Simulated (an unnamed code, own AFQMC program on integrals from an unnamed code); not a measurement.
# ZrCH3 (doublet): AFQMC on the coupled-cluster ladder at distance Zr1–C2 = 2.657 Å, def2-SVP, part 2 of 2

unnamed code, Gaussian basis, and an in-house AFQMC program on its integrals; all values are calculated; def2-SVP, frozen cores. Earlier steps stand in the parts before.

### Step 8. wB97M-V (unrestricted)

in.yaml reads:

```yaml
crystal:
  periodic: [false, false, false]
  atoms:
    - {symbol: Zr, position_ang: [0.000000, 0.000116, 0.386576]}
    - {symbol: C, position_ang: [0.000000, 0.003772, -2.270422]}
    - {symbol: H, position_ang: [-0.000116, -1.050599, -2.585255]}
    - {symbol: H, position_ang: [0.893681, 0.497471, -2.673705]}
    - {symbol: H, position_ang: [-0.893571, 0.497668, -2.673705]}
basis:
  gaussian: {orbitals: def2-SVP}
magnetization: {spin_polarized: true, initial_magnetization: 1}
hamiltonian: {xc: {name: wB97M-V}}
output: {orbitals: {seedname: orbitals}}
```

On the command line:

```bash
$ dft run in.yaml --threads 1 --pin off --events-out ev --progress --plain --max-ram 8192MiB --backend cpu
```

What it wrote, cut to the lines that bear on the results:

```text
Functional definition: wB97M-V
  name "wB97M-V"
  cite "Mardirossian & Head-Gordon, J. Chem. Phys. 144, 214110 (2016) doi:10.1063/1.4952647"
  cite "Becke, J. Chem. Phys. 107, 8554 (1997) doi:10.1063/1.475007"
  cite "Vydrov & Van Voorhis, J. Chem. Phys. 133, 244103 (2010) doi:10.1063/1.3521275"
  # Of w^i u^j: cxij and so on, Table III.
[...]
  gx(w, u) = 1 - cx + cx01*u + cx10*w
  gss(w, u) = css00 + css04*u^4 + css10*w + css20*w^2 + css43*w^4*u^3
  gos(w, u) = cos00 + cos10*w + (cos20 + cos21*u)*w^2 + (cos60 + cos61*u)*w^6
[...]
      + integral(e_c_pw_mod_opposite_spin*gos(b97_w_opposite, b97_u_opposite)) + vv10(b, c)
639 factors; their error is unknown
178 factors; integrals over basis functions are off by at most 6.0e-5 eV
[...]
mean field -2357.52707028 eV, -86.6375218435 hartree, gradient 9.5e-6 eV, S^2 1.159427; 5 other end points of the search recorded, 0 dependent functions left out
reference -2357.52711725 eV, -86.6375235696 hartree; 11, 10 occupied and 49, 50 virtual orbitals, 639 factors
Total energy: -2357.52711725 eV, -86.6375235696 hartree
```

Run time: 1.7 min. Hardware: 1 thread of AMD EPYC 7R13 (Zen 3), shared host; peak memory 1.7 GiB.

From the report: ⟨S²⟩ of the determinant 1.159 (pure doublet: 0.75).

### Step 9. B2PLYP (unrestricted)

in.yaml, as its differences from that of step 8:

```diff
@@ -11,3 +11,3 @@
 magnetization: {spin_polarized: true, initial_magnetization: 1}
-hamiltonian: {xc: {name: wB97M-V}}
-output: {orbitals: {seedname: orbitals}}
+hamiltonian: {xc: {name: B2PLYP}}
+correlation: {electrons: outside_noble_gas}
```

Same command.

What it wrote, cut to the lines that bear on the results:

```text
Functional definition: B2PLYP
  name "B2PLYP"
  cite "Grimme, J. Chem. Phys. 124, 034108 (2006) doi:10.1063/1.2148954"
  cite "Becke, Phys. Rev. A 38, 3098 (1988) doi:10.1103/PhysRevA.38.3098"
  cite "Lee, Yang & Parr, Phys. Rev. B 37, 785 (1988) doi:10.1103/PhysRevB.37.785"
[...]
634 factors; integrals over basis functions are off by at most 1.1e-3 eV
[...]
mean field -2353.13884019 eV, -86.4762573620 hartree, gradient 6.4e-9 eV, S^2 1.456511; 7 other end points of the search recorded, 0 dependent functions left out
5 core orbitals not correlated: weight in the atoms' cores, before any rotation towards them, 1.000 or more for the frozen orbitals, at most 0.000 for the correlated occupied ones
reference -2353.13897402 eV, -86.4762622802 hartree; 6, 5 occupied and 49, 50 virtual orbitals, 634 factors
second order -6.74514919 eV of doubles, -0.00000000 eV of singles
Total energy: -2354.96016430 eV, -86.5431897887 hartree
```

Wall time 42 s (1 thread of AMD EPYC 7R13 (Zen 3), shared host); peak memory 1.7 GiB.

From the report: ⟨S²⟩ of the determinant 1.457 (pure doublet: 0.75). The determinant is far from a pure spin state, so its energy mixes those of several spin states (harmless only where they are near-degenerate, as at dissociation).

### Step 10. Phaseless AFQMC, CISD trial on UHF

It reads the integrals that the CCSD(T) run on this determinant wrote.

On the command line:

```bash
$ afqmc ham --method phaseless --trial cisd --walkers 4000 --populations 20 --least-time 60 --time-step 0.005 --steps-per-block 50 --equilibration-blocks 40 --max-blocks 4000 --target-error 0.0002 --factor-cut 1e-05 --start spin_pure --seed 5615 --release-times 0.24,0.5,1,1.5 --release-step 0.02 --release-every 3 --taylor-order 6
```

What it wrote:

```text
orbitals 55  electrons 6 5  factors 459 of 634
reference energy -85.99096349 Eh
CCSD correlation -0.22227211 Eh in 27 cycles, weight of the determinant in the CISD state 0.7352
energy of the start -86.165290 Eh
 block  time / (1/Eh)  mean weight  energy / Eh
     1     0.250  1.0004  -86.187318
     2     0.500  1.0000  -86.200169
     3     0.750  1.0000  -86.206881
     4     1.000  1.0001  -86.210891
     5     1.250  0.9998  -86.214350
     6     1.500  1.0003  -86.215646
     7     1.750  0.9998  -86.217057
     8     2.000  0.9998  -86.218149
     9     2.250  1.0003  -86.218374
    10     2.500  1.0001  -86.219631
    13     3.250  0.9999  -86.222349
    17     4.250  0.9998  -86.222081
    21     5.250  1.0003  -86.222224
    25     6.250  0.9998  -86.224858
    29     7.250  1.0001  -86.222342
    33     8.250  0.9999  -86.223226
    37     9.250  0.9996  -86.223555
    41    10.250  1.0001  -86.222421
    45    11.250  0.9999  -86.222192
    49    12.250  0.9998  -86.224580
    53    13.250  0.9999  -86.222449
    57    14.250  1.0000  -86.221689
    61    15.250  1.0004  -86.223269
    65    16.250  0.9996  -86.224749
    69    17.250  0.9999  -86.222321
    73    18.250  0.9999  -86.223111
    77    19.250  1.0001  -86.222907
    81    20.250  0.9998  -86.223563
    85    21.250  1.0003  -86.222516
    89    22.250  0.9998  -86.224195
    93    23.250  1.0002  -86.222853
    97    24.250  0.9999  -86.222924
   101    25.250  1.0001  -86.222627
   105    26.250  0.9997  -86.225161
   109    27.250  1.0000  -86.223881
   113    28.250  1.0000  -86.224293
   117    29.250  0.9998  -86.221230
   121    30.250  1.0001  -86.224286
   125    31.250  1.0003  -86.222546
   129    32.250  1.0007  -86.224973
   133    33.250  1.0003  -86.222775
   137    34.250  1.0005  -86.222871
   141    35.250  1.0003  -86.223966
   145    36.250  1.0001  -86.227779
   149    37.250  1.0002  -86.224065
   153    38.250  0.9998  -86.223153
   157    39.250  1.0002  -86.221123
   161    40.250  0.9998  -86.223578
   165    41.250  0.9997  -86.223334
   169    42.250  0.9996  -86.224237
   173    43.250  0.9994  -86.222491
   177    44.250  0.9997  -86.223527
   181    45.250  1.0000  -86.223040
   185    46.250  1.0000  -86.221828
   189    47.250  1.0003  -86.224499
error from the spread of 20 populations
released: time / (1/Eh)  energy / Eh  error  mean overlap
  0.24  -86.223647  0.000293  0.9994
  0.50  -86.223865  0.000323  0.9993
  1.00  -86.223539  0.000209  1.0035
  1.50  -86.224182  0.000297  0.9977
energy -86.223140 +/- 0.000198 Eh
```

Hardware: 1 × NVIDIA H100 80GB HBM3 with 2 threads of AMD EPYC 7R13 (Zen 3), shared host.

Energy -2346.2512 ± 0.0054 eV. Caveats: constraint bias not in the error.

### Step 11. Phaseless AFQMC, single-determinant trial on UHF

It reads the integrals that the CCSD(T) run on this determinant wrote.

On the command line:

```bash
$ afqmc ham --method phaseless --trial hf --walkers 4000 --populations 20 --least-time 40 --time-step 0.005 --steps-per-block 20 --equilibration-blocks 160 --max-blocks 4000 --target-error 0.001 --factor-cut 1e-05 --start spin_pure --seed 3946 --taylor-order 6
```

What it wrote:

```text
orbitals 55  electrons 6 5  factors 459 of 634
reference energy -85.99096349 Eh
CCSD correlation -0.22227211 Eh in 27 cycles, weight of the determinant in the CISD state 0.7352
energy of the start -85.993466 Eh
 block  time / (1/Eh)  mean weight  energy / Eh
     1     0.100  1.0008  -86.041664
     2     0.200  1.0011  -86.077137
     3     0.300  1.0017  -86.103501
     4     0.400  1.0012  -86.125104
     5     0.500  1.0011  -86.140870
     6     0.600  1.0006  -86.151153
     7     0.700  1.0009  -86.161763
     8     0.800  1.0005  -86.171367
     9     0.900  1.0006  -86.177055
    10     1.000  1.0006  -86.183920
    13     1.300  1.0002  -86.194246
    19     1.900  1.0001  -86.209440
    25     2.500  1.0001  -86.217393
    31     3.100  1.0002  -86.219313
    37     3.700  1.0003  -86.223713
    43     4.300  1.0001  -86.222475
    49     4.900  0.9998  -86.220201
    55     5.500  0.9999  -86.226233
    61     6.100  1.0004  -86.227950
    67     6.700  0.9997  -86.224234
    73     7.300  0.9998  -86.218969
    79     7.900  1.0001  -86.223189
    85     8.500  0.9998  -86.221113
    91     9.100  0.9999  -86.216430
    97     9.700  0.9999  -86.217603
   103    10.300  1.0002  -86.221396
   109    10.900  0.9998  -86.221323
   115    11.500  1.0000  -86.224366
   121    12.100  1.0001  -86.225208
   127    12.700  0.9998  -86.218774
   133    13.300  0.9998  -86.217740
   139    13.900  0.9999  -86.219702
   145    14.500  1.0000  -86.222346
   151    15.100  1.0002  -86.219219
   157    15.700  0.9997  -86.219264
   163    16.300  1.0006  -86.222411
   169    16.900  0.9997  -86.221415
   175    17.500  0.9998  -86.224661
   181    18.100  1.0001  -86.220161
   187    18.700  1.0007  -86.230071
   193    19.300  1.0002  -86.222317
   199    19.900  1.0000  -86.226075
   205    20.500  1.0001  -86.220075
   211    21.100  0.9998  -86.225002
   217    21.700  1.0001  -86.222882
   223    22.300  1.0002  -86.228702
   229    22.900  0.9995  -86.230520
   235    23.500  0.9996  -86.226250
error from the spread of 20 populations
energy -86.224120 +/- 0.000992 Eh
```

Energy -2346.2778 ± 0.0270 eV. Caveats: constraint bias not in the error.

### Step 12. Free-projection AFQMC, CISD trial on UHF

It reads the integrals that the CCSD(T) run on this determinant wrote.

On the command line:

```bash
$ afqmc ham --method free --trial cisd --walkers 4000 --time-step 0.03 --max-blocks 4000 --target-error 0.0004 --factor-cut 1e-05 --seed 1979 --times 0,0.21,0.42,0.81,1.2,1.8,2.4,3 --taylor-order 8
```

What it wrote:

```text
orbitals 55  electrons 6 5  factors 459 of 634
reference energy -85.99096349 Eh
CCSD correlation -0.22227211 Eh in 27 cycles, weight of the determinant in the CISD state 0.7352
repeat  energy at the last time / Eh  error
    10  -86.222826  0.000381
    20  -86.222792  0.000238
    30  -86.222624  0.000209
time / (1/Eh)  energy / Eh  error  mean overlap
  0.00  -86.213326  0.000080  1.3601
  0.21  -86.216886  0.000069  1.3604
  0.42  -86.218890  0.000078  1.3597
  0.81  -86.220686  0.000082  1.3579
  1.20  -86.221592  0.000101  1.3601
  1.80  -86.222213  0.000131  1.3636
  2.40  -86.222825  0.000145  1.3642
  3.00  -86.222613  0.000203  1.3698
energy -86.222613 +/- 0.000203 Eh
```

Energy -2346.2368 ± 0.0055 eV. Caveats: remainder of the start not in the error; start is not spin pure.

### Step 13. AFQMC on the ladder

On the UHF determinant, counted from CCSDT(Q) (a yardstick, not exact):

```
                                                              level  energy (eV)  from CCSDT(Q) (meV)  statistical error (meV)
                                                                 HF   -2339.9333              +6355.9                                
                                                                MP2   -2344.9972              +1292.0                                
                                                               CCSD   -2345.9817               +307.5                                
                                                            CCSD(T)   -2346.2039                +85.3                                
                                                           CCSDT(Q)   -2346.2892                  0.0                                
              Phaseless AFQMC, CISD trial, step 0.005, 4000 walkers   -2346.2512                +38.0                      5.4
Phaseless AFQMC, single-determinant trial, step 0.005, 4000 walkers   -2346.2778                +11.4                     27.0
         Free-projection AFQMC, CISD trial, step 0.03, 4000 walkers   -2346.2368                +52.4                      5.5
```

The functionals' totals stand on their own zeros and serve differences with other points: PBE -2359.445 eV; r2SCAN -2360.684 eV; PBE0 -2359.045 eV; B3LYP -2361.439 eV; wB97M-V -2357.527 eV; B2PLYP -2354.960 eV.

### Step 14. What came out

What follows sums up all 2 parts.

```
                                                      quantity             value
                                  CCSD(T) on UHF from CCSDT(Q)         +85.3 meV
              Phaseless AFQMC, CISD trial on UHF from CCSDT(Q)   +38.0 ± 5.4 meV
Phaseless AFQMC, single-determinant trial on UHF from CCSDT(Q)  +11.4 ± 27.0 meV
        Free-projection AFQMC, CISD trial on UHF from CCSDT(Q)   +52.4 ± 5.5 meV
```

On UHF the phaseless walk with the CISD trial lies +38.0 meV from CCSDT(Q), 7 times its error bar. Free projection has no constraint; at the last time it gives +52.4 ± 5.5 meV, and from a start that isn't spin pure other spins can mix in. Error bars are statistical and leave out the constraint, the time step and what remains of the start. Zr carries a core potential, and spin-orbit coupling is left out.
